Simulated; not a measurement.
**GaH− (doublet): one geometry, many settings**

Aim: run GaH− (doublet) at one geometry under a spread of methods and options, and see what each costs and gives.

The runs use an electronic-structure code, Gaussian basis; the settings change from run to run.

11 further runs of the same task are left out: 5 that didn't finish, 6 set aside as unsound or not needed.

### Step 1. The geometry

The geometry is a PBE0/def2-TZVPD stationary point (not a proven minimum). No spin-orbit coupling is included. The filled d shell of Ga may be among the frozen orbitals whatever the setting's name suggests; the logs give the count.

2 atoms, charge -1, spin multiplicity 2.

Atoms are counted from 1 here; the program's logs count them from 0.

Bond lengths: Ga1–H2 1.724 Å.

### Step 2. NEVPT2(7,5)/aug-cc-pVDZ

in.yaml

```yaml
crystal:
  periodic: [false, false, false]
  atoms:
    - {symbol: Ga, position_ang: [0.000000, 0.000000, 0.000000]}
    - {symbol: H, position_ang: [0.000000, 0.000000, 1.724400]}
basis:
  gaussian: {orbitals: aug-cc-pVDZ}
total_charge: -1
magnetization: {spin_polarized: false, initial_magnetization: 1}
correlation: {method: sc_nevpt2, electrons: valence, active_space: {window: {electrons: 7, orbitals: 5}, states: [{multiplicity: 2, weights: [1, 0.5]}]}}
scf: {lower_state_search: off}
output: {forces: true}
```

Command:

```bash
dft run in.yaml --threads 1 --pin off --events-out ev --progress --plain --max-ram 2393MiB
```

What it wrote:

```text
Functional definition: HF
  name "HF"
  cite "Fock, Z. Phys. 61, 126 (1930) doi:10.1007/BF01340294"
  parent pbe
  exchange = exact_x
  correlation = 0
these checks for a lower state are left out or cut short: stability, starts, cluster_reference, orbital_swaps, neighbouring_geometries, increment
793 factors; integrals over basis functions are off by at most 1.9e-7 eV
mean field evaluation 1: about -52347.1001 eV, gradient 9.8e0 eV
mean field evaluation 2: about -52347.1000 eV, gradient 9.8e0 eV
mean field evaluation 4: about -52348.0526 eV, gradient 1.1e0 eV
mean field evaluation 8: about -52348.0916 eV, gradient 9.1e-3 eV
mean field -52348.09160865 eV, -1923.7568838070 hartree, gradient 2.2e-6 eV, S^2 0.750000; 0 other end points of the search recorded, 0 dependent functions left out
reference -52348.09160865 eV, -1923.7568838070 hartree; 17, 16 occupied and 28, 29 virtual orbitals, 793 factors
state -52348.25457007 eV, -1923.7628725286 hartree
state -52348.08513379 eV, -1923.7566458603 hartree
state -52348.25457007 eV, -1923.7628725286 hartree; corrected -52350.16703347 eV, -1923.8331542622 hartree
state -52348.08513379 eV, -1923.7566458603 hartree; corrected -52350.08966164 eV, -1923.8303108999 hartree
WARN: 1 active orbitals are nearly empty or full. The corrections depend on them more than the energy does, and are more stable in an active space without them
the calculation of the forces begins
Total energy: -52350.14124286 eV, -1923.8322064748 hartree
Atom 0 at     0.000000     0.000000     0.000000 Å, force     0.000000     0.000000     0.230840 eV/Å
Atom 1 at     0.000000     0.000000     1.724400 Å, force    -0.000000    -0.000000    -0.230840 eV/Å
Dipole moment:    -0.000000    -0.000000    -0.108243 e Å
Checks for a lower state left out: stability, starts, cluster_reference, orbital_swaps, neighbouring_geometries, increment
```

It took 4.2 s on 1 thread of Arm Neoverse V2, shared host.

From the report: 26 determinants; active occupations (of the averaged states) 2.00, 2.00, 1.97, 0.67, 0.36. The report marks this result as in doubt.

### Step 3. CASSCF(7,4)/def2-mTZVP

in.yaml

```yaml
crystal:
  periodic: [false, false, false]
  atoms:
    - {symbol: Ga, position_ang: [0.000000, 0.000000, 0.000000]}
    - {symbol: H, position_ang: [0.000000, 0.000000, 1.724400]}
basis:
  gaussian: {orbitals: def2-mTZVP}
total_charge: -1
magnetization: {spin_polarized: false, initial_magnetization: 1}
hamiltonian: {pseudopotentials: {relativity: scalar}}
correlation: {active_space: {window: {electrons: 7, orbitals: 4}, states: [{multiplicity: 2, weights: [1, 1, 1]}]}}
output: {forces: true}
```

Launched as before.

What it wrote (excerpt; [...] marks lines left out):

```text
Functional definition: HF
  name "HF"
  cite "Fock, Z. Phys. 61, 126 (1930) doi:10.1007/BF01340294"
  parent pbe
[...]
564 factors; integrals over basis functions are off by at most 1.6e-7 eV
[...]
mean field -52758.79551961 eV, -1938.8499741497 hartree, gradient 4.0e-7 eV, S^2 0.750000; 2 other end points of the search recorded, 0 dependent functions left out
reference -52758.79551961 eV, -1938.8499741497 hartree; 17, 16 occupied and 22, 23 virtual orbitals, 564 factors
state -52758.69926409 eV, -1938.8464368245 hartree
state -52755.63448312 eV, -1938.7338082011 hartree
state -52750.54396184 eV, -1938.5467349948 hartree
[...]
Total energy: -52754.95923635 eV, -1938.7089933402 hartree
Relativity: scalar
Atom 0 at     0.000000     0.000000     0.000000 Å, force    -0.000000    -0.000000    -0.796591 eV/Å
Atom 1 at     0.000000     0.000000     1.724400 Å, force     0.000000     0.000000     0.796591 eV/Å
Dipole moment:     0.000000     0.000000     0.013389 e Å
```

Wall time 1.2 s (1 thread of Arm Neoverse V2, shared host).

From the report: 4 determinants; active occupations (of the averaged states) 2.00, 1.67, 1.67, 1.67.

### Step 4. BCCD on ROHF/aug-cc-pVDZ

in.yaml

```yaml
crystal:
  periodic: [false, false, false]
  atoms:
    - {symbol: Ga, position_ang: [0.000000, 0.000000, 0.000000]}
    - {symbol: H, position_ang: [0.000000, 0.000000, 1.724400]}
basis:
  gaussian: {orbitals: aug-cc-pVDZ}
total_charge: -1
magnetization: {spin_polarized: false, initial_magnetization: 1}
correlation: {method: bccd, electrons: outside_noble_gas}
scf: {lower_state_search: light}
```

Launched as before.

What it wrote (excerpt; [...] marks lines left out):

```text
Functional definition: HF
  name "HF"
  cite "Fock, Z. Phys. 61, 126 (1930) doi:10.1007/BF01340294"
  parent pbe
[...]
493 factors; integrals over basis functions are off by at most 5.5e-4 eV
[...]
mean field -52348.09157705 eV, -1923.7568826458 hartree, gradient 2.5e-6 eV, S^2 0.750000; 18 other end points of the search recorded, 0 dependent functions left out
[...]
determinant -52348.09157705 eV, -1923.7568826458 hartree, with singles and doubles -52350.37378062 eV, -1923.8407520801 hartree
determinant -52347.36648522 eV, -1923.7302360123 hartree, with singles and doubles -52349.41997409 eV, -1923.8057003364 hartree
determinant -52346.84036479 eV, -1923.7109014433 hartree, with singles and doubles -52349.05826876 eV, -1923.7924079110 hartree
determinant -52346.53430970 eV, -1923.6996541261 hartree, with singles and doubles -52348.77306017 eV, -1923.7819266884 hartree
determinant -52345.41909406 eV, -1923.6586707073 hartree, with singles and doubles -52347.93484207 eV, -1923.7511227416 hartree
determinant -52345.38178116 eV, -1923.6572994833 hartree, with singles and doubles -52347.48548807 eV, -1923.7346092865 hartree
14 core orbitals not correlated: weight in the atoms' cores, before any rotation towards them, 0.999 or more for the frozen orbitals, at most 0.000 for the correlated occupied ones
reference -52348.09157705 eV, -1923.7568826458 hartree; 3, 2 occupied and 28, 29 virtual orbitals, 493 factors
second order -1.68544792 eV of doubles, -0.02322765 eV of singles
cycle   1  -2.28351334 eV  change   -1.3e-3 eV  update   5.1e-3
[...]
cycle   9  -2.28101421 eV  change   -7.6e-7 eV  update   2.1e-6
Total energy: -52350.37259126 eV, -1923.8407083718 hartree
```

It took 5.5 s on 1 thread of Arm Neoverse V2, shared host.

From the report: correlation -2.2810 eV; largest double amplitude 0.07.

### Step 5. CISD/def2-TZVP

in.yaml

```yaml
crystal:
  periodic: [false, false, false]
  atoms:
    - {symbol: Ga, position_ang: [0.000000, 0.000000, 0.000000]}
    - {symbol: H, position_ang: [0.000000, 0.000000, 1.724400]}
basis:
  gaussian: {orbitals: def2-TZVP}
total_charge: -1
magnetization: {spin_polarized: false, initial_magnetization: 1}
correlation: {active_space: {ras: {orbitals: [2, 1, 37], electrons: 5, max_holes: 2, max_particles: 2}, fixed_orbitals: true}}
output: {forces: true}
```

Same command.

What it wrote (excerpt; [...] marks lines left out):

```text
Functional definition: HF
  name "HF"
  cite "Fock, Z. Phys. 61, 126 (1930) doi:10.1007/BF01340294"
  parent pbe
[...]
371 factors; integrals over basis functions are off by at most 1.4e-3 eV
[...]
mean field -52348.59047071 eV, -1923.7752166495 hartree, gradient 2.0e-6 eV, S^2 0.750000; 2 other end points of the search recorded, 0 dependent functions left out
reference -52348.59047071 eV, -1923.7752166495 hartree; 17, 16 occupied and 37, 38 virtual orbitals, 371 factors
state -52350.91482920 eV, -1923.8606352484 hartree
[...]
Total energy: -52350.91482920 eV, -1923.8606352484 hartree
Atom 0 at     0.000000     0.000000     0.000000 Å, force     0.000000     0.000000    -0.066342 eV/Å
Atom 1 at     0.000000     0.000000     1.724400 Å, force    -0.000000    -0.000000     0.066342 eV/Å
Dipole moment:     0.000000    -0.000000    -0.083833 e Å
```

It took 1.6 s on 1 thread of Arm Neoverse V2, shared host.

From the report: 4,354 determinants.

### Step 6. CCSDT(Q)/B on ROHF/aug-cc-pVDZ

in.yaml

```yaml
crystal:
  periodic: [false, false, false]
  atoms:
    - {symbol: Ga, position_ang: [0.000000, 0.000000, 0.000000]}
    - {symbol: H, position_ang: [0.000000, 0.000000, 1.724400]}
basis:
  gaussian: {orbitals: aug-cc-pVDZ}
total_charge: -1
magnetization: {spin_polarized: false, initial_magnetization: 1}
correlation: {method: ccsdt_q_b, electrons: outside_noble_gas}
accuracy: high
```

Launched as before.

What it wrote (excerpt; [...] marks lines left out):

```text
Functional definition: HF
  name "HF"
  cite "Fock, Z. Phys. 61, 126 (1930) doi:10.1007/BF01340294"
  parent pbe
[...]
800 factors; integrals over basis functions are off by at most 4.6e-9 eV
[...]
mean field -52348.09160871 eV, -1923.7568838091 hartree, gradient 2.9e-8 eV, S^2 0.750000; 18 other end points of the search recorded, 0 dependent functions left out
[...]
determinant -52348.09160871 eV, -1923.7568838091 hartree, with singles and doubles -52350.37381409 eV, -1923.8407533098 hartree
determinant -52347.36652005 eV, -1923.7302372922 hartree, with singles and doubles -52349.42000966 eV, -1923.8057016436 hartree
determinant -52346.84039596 eV, -1923.7109025889 hartree, with singles and doubles -52349.05830223 eV, -1923.7924091409 hartree
determinant -52346.53434131 eV, -1923.6996552877 hartree, with singles and doubles -52348.77309401 eV, -1923.7819279321 hartree
determinant -52345.41912250 eV, -1923.6586717523 hartree, with singles and doubles -52347.93487742 eV, -1923.7511240404 hartree
determinant -52345.38180850 eV, -1923.6573004881 hartree, with singles and doubles -52347.50958347 eV, -1923.7354947762 hartree
14 core orbitals not correlated: weight in the atoms' cores, before any rotation towards them, 0.999 or more for the frozen orbitals, at most 0.000 for the correlated occupied ones
reference -52348.09160871 eV, -1923.7568838091 hartree; 3, 2 occupied and 28, 29 virtual orbitals, 800 factors
second order -1.68545237 eV of doubles, -0.02322770 eV of singles
cycle   1  -2.10187230 eV  change   -3.9e-1 eV  update   7.2e-2
[...]
cycle  27  -2.36021241 eV  change   2.6e-10 eV  update  3.8e-10
perturbative correction -0.00193942 eV, -0.0000712725 hartree
Total energy: -52350.45376054 eV, -1923.8436912879 hartree
```

It took 10 s on 1 thread of Arm Neoverse V2, shared host.

From the report: correlation -2.3622 eV; T1 0.029; largest double amplitude 0.07.

### Step 7. CCSD on UHF/def2-SVP

in.yaml

```yaml
crystal:
  periodic: [false, false, false]
  atoms:
    - {symbol: Ga, position_ang: [0.000000, 0.000000, 0.000000]}
    - {symbol: H, position_ang: [0.000000, 0.000000, 1.724400]}
basis:
  gaussian: {orbitals: def2-SVP}
total_charge: -1
magnetization: {spin_polarized: true, initial_magnetization: 1}
correlation: {method: ccsd, electrons: outside_noble_gas}
scf: {omitted_lower_state_checks: [cluster_reference]}
output: {forces: true}
```

Same command.

What it wrote (excerpt; [...] marks lines left out):

```text
Functional definition: HF
  name "HF"
  cite "Fock, Z. Phys. 61, 126 (1930) doi:10.1007/BF01340294"
  parent pbe
[...]
370 factors; integrals over basis functions are off by at most 1.6e-3 eV
[...]
mean field -52341.84272245 eV, -1923.5272414747 hartree, gradient 1.3e-6 eV, S^2 0.762874; 5 other end points of the search recorded, 0 dependent functions left out
14 core orbitals not correlated: weight in the atoms' cores, before any rotation towards them, 0.999 or more for the frozen orbitals, at most 0.001 for the correlated occupied ones
reference -52341.84272245 eV, -1923.5272414747 hartree; 3, 2 occupied and 20, 21 virtual orbitals, 370 factors
second order -1.49747062 eV of doubles, -0.00000000 eV of singles
cycle   1  -1.85447540 eV  change   -3.6e-1 eV  update   6.0e-2
[...]
cycle  13  -2.03613321 eV  change    1.6e-8 eV  update   6.4e-8
[...]
Total energy: -52343.87885565 eV, -1923.6020679899 hartree
Atom 0 at     0.000000     0.000000     0.000000 Å, force    -0.000000     0.000000    -0.016237 eV/Å
Atom 1 at     0.000000     0.000000     1.724400 Å, force     0.000000     0.000000     0.016237 eV/Å
Dipole moment:    -0.000000    -0.000000    -0.021591 e Å
Checks for a lower state left out: cluster_reference
```

Run time: 0.96 s. Hardware: 1 thread of Arm Neoverse V2, shared host.

From the report: ⟨S²⟩ of the determinant 0.763 (pure doublet: 0.75); correlation -2.0361 eV; T1 0.016; largest double amplitude 0.08.

### Step 8. CCSD on ROHF/def2-SVP

in.yaml

```yaml
crystal:
  periodic: [false, false, false]
  atoms:
    - {symbol: Ga, position_ang: [0.000000, 0.000000, 0.000000]}
    - {symbol: H, position_ang: [0.000000, 0.000000, 1.724400]}
basis:
  gaussian: {orbitals: def2-SVP}
total_charge: -1
magnetization: {spin_polarized: false, initial_magnetization: 1}
correlation: {method: ccsd, electrons: all}
```

Same command.

What it wrote (excerpt; [...] marks lines left out):

```text
Functional definition: HF
  name "HF"
  cite "Fock, Z. Phys. 61, 126 (1930) doi:10.1007/BF01340294"
  parent pbe
[...]
370 factors; integrals over basis functions are off by at most 1.6e-3 eV
[...]
mean field -52341.76634165 eV, -1923.5244345320 hartree, gradient 2.0e-6 eV, S^2 0.750000; 4 other end points of the search recorded, 0 dependent functions left out
determinant -52341.76634165 eV, -1923.5244345320 hartree, with singles and doubles -52348.28259655 eV, -1923.7639024829 hartree
determinant -52338.71667709 eV, -1923.4123614267 hartree, with singles and doubles -52345.36194106 eV, -1923.6565703735 hartree
reference -52341.76634165 eV, -1923.5244345320 hartree; 17, 16 occupied and 20, 21 virtual orbitals, 370 factors
second order -6.51163325 eV of doubles, -0.04369639 eV of singles
cycle   1  -6.51613536 eV  change    1.2e-4 eV  update   4.1e-4
[...]
cycle   6  -6.51608142 eV  change    6.3e-6 eV  update   4.2e-6
Total energy: -52348.28242307 eV, -1923.7638961074 hartree
```

Wall time 2.4 s (1 thread of Arm Neoverse V2, shared host).

From the report: correlation -6.5161 eV; T1 0.010; largest double amplitude 0.08.

### Step 9. MP2 on ROHF/STO-3G

in.yaml

```yaml
crystal:
  periodic: [false, false, false]
  atoms:
    - {symbol: Ga, position_ang: [0.000000, 0.000000, 0.000000]}
    - {symbol: H, position_ang: [0.000000, 0.000000, 1.724400]}
basis:
  gaussian: {orbitals: STO-3G}
total_charge: -1
magnetization: {spin_polarized: false, initial_magnetization: 1}
correlation: {method: mp2, electrons: outside_noble_gas}
accuracy: high
scf: {lower_state_search: light}
```

Launched as before.

What it wrote (excerpt; [...] marks lines left out):

```text
Functional definition: HF
  name "HF"
  cite "Fock, Z. Phys. 61, 126 (1930) doi:10.1007/BF01340294"
  parent pbe
[...]
209 factors; integrals over basis functions are off by at most 4.3e-8 eV
[...]
mean field -51738.75660473 eV, -1901.3642354349 hartree, gradient 5.2e-9 eV, S^2 0.750000; 27 other end points of the search recorded, 0 dependent functions left out
[...]
unrestricted determinant -51740.44712137 eV, -1901.4263607758 hartree, S^2 1.7652
14 core orbitals not correlated: weight in the atoms' cores, before any rotation towards them, 0.004 or more for the frozen orbitals, at most 0.003 for the correlated occupied ones
reference -51738.75660473 eV, -1901.3642354349 hartree; 3, 2 occupied and 2, 3 virtual orbitals, 209 factors
second order -0.23712870 eV of doubles, -0.00006584 eV of singles
WARN: the method's energy lies above the unrestricted determinant's, so it is not that of the lowest state
Total energy: -51738.99379927 eV, -1901.3729521735 hartree
```

It took 0.99 s on 1 thread of Arm Neoverse V2, shared host.

The report marks this result as in doubt.

### Step 10. BCCD on ROHF/def2-SVP

in.yaml

```yaml
crystal:
  periodic: [false, false, false]
  atoms:
    - {symbol: Ga, position_ang: [0.000000, 0.000000, 0.000000]}
    - {symbol: H, position_ang: [0.000000, 0.000000, 1.724400]}
basis:
  gaussian: {orbitals: def2-SVP}
total_charge: -1
magnetization: {spin_polarized: false, initial_magnetization: 1}
correlation: {method: bccd, electrons: outside_noble_gas}
```

Same command.

What it wrote (excerpt; [...] marks lines left out):

```text
Functional definition: HF
  name "HF"
  cite "Fock, Z. Phys. 61, 126 (1930) doi:10.1007/BF01340294"
  parent pbe
[...]
370 factors; integrals over basis functions are off by at most 1.6e-3 eV
[...]
mean field -52341.76634165 eV, -1923.5244345320 hartree, gradient 2.0e-6 eV, S^2 0.750000; 4 other end points of the search recorded, 0 dependent functions left out
determinant -52341.76634165 eV, -1923.5244345320 hartree, with singles and doubles -52343.88371796 eV, -1923.6022466764 hartree
determinant -52338.71667709 eV, -1923.4123614267 hartree, with singles and doubles -52340.98791266 eV, -1923.4958277945 hartree
14 core orbitals not correlated: weight in the atoms' cores, before any rotation towards them, 0.999 or more for the frozen orbitals, at most 0.001 for the correlated occupied ones
reference -52341.76634165 eV, -1923.5244345320 hartree; 3, 2 occupied and 20, 21 virtual orbitals, 370 factors
second order -1.53440385 eV of doubles, -0.04170554 eV of singles
cycle   1  -2.10500031 eV  change   -2.9e-2 eV  update   1.1e-2
[...]
cycle   8  -2.10742155 eV  change    2.8e-6 eV  update   3.7e-6
Total energy: -52343.87376319 eV, -1923.6018808454 hartree
```

It took 1 s on 1 thread of Arm Neoverse V2, shared host.

From the report: correlation -2.1074 eV; largest double amplitude 0.08.

### Step 11. The runs in one table

Where basis and cores are those of an earlier FCI/aug-cc-pVDZ run (-52350.4542 eV), and the state is the same kind, the miss against it is given. † marks a result that the program doubts.

```
                                                          level         correlated  functions  energy (eV)  from FCI (meV)    time
             NEVPT2(7,5)/aug-cc-pVDZ (mean of several states) †            valence         45  -52350.1412                   4.2 s
CASSCF(7,4)/def2-mTZVP (mean of several states, relativity set)                            39  -52754.9592                   1.2 s
                                       BCCD on ROHF/aug-cc-pVDZ  outside noble gas         45  -52350.3726            81.6   5.5 s
                                                 CISD/def2-TZVP  outside noble gas         54  -52350.9148                   1.6 s
                                 CCSDT(Q)/B on ROHF/aug-cc-pVDZ  outside noble gas         45  -52350.4538             0.5    10 s
                                           CCSD on UHF/def2-SVP  outside noble gas         37  -52343.8789                  0.96 s
                                          CCSD on ROHF/def2-SVP                all         37  -52348.2824                   2.4 s
                                           MP2 on ROHF/STO-3G †  outside noble gas         19  -51738.9938                  0.99 s
                                          BCCD on ROHF/def2-SVP  outside noble gas         37  -52343.8738                     1 s
```

### Step 12. Outcome

| quantity | value |
| --- | --- |
| runs | 9 |
| quickest | CCSD on UHF/def2-SVP, 0.96 s |
| slowest | CCSDT(Q)/B on ROHF/aug-cc-pVDZ, 10 s |

In words: Total energies in different bases, with other cores or another treatment of relativity can't be set against each other. CCSDT(Q)/B on ROHF/aug-cc-pVDZ took 10 times as long as CCSD on UHF/def2-SVP; the jobs differ in more than the method. Among the correlated runs with a miss given, it spans +0 to +82 meV.
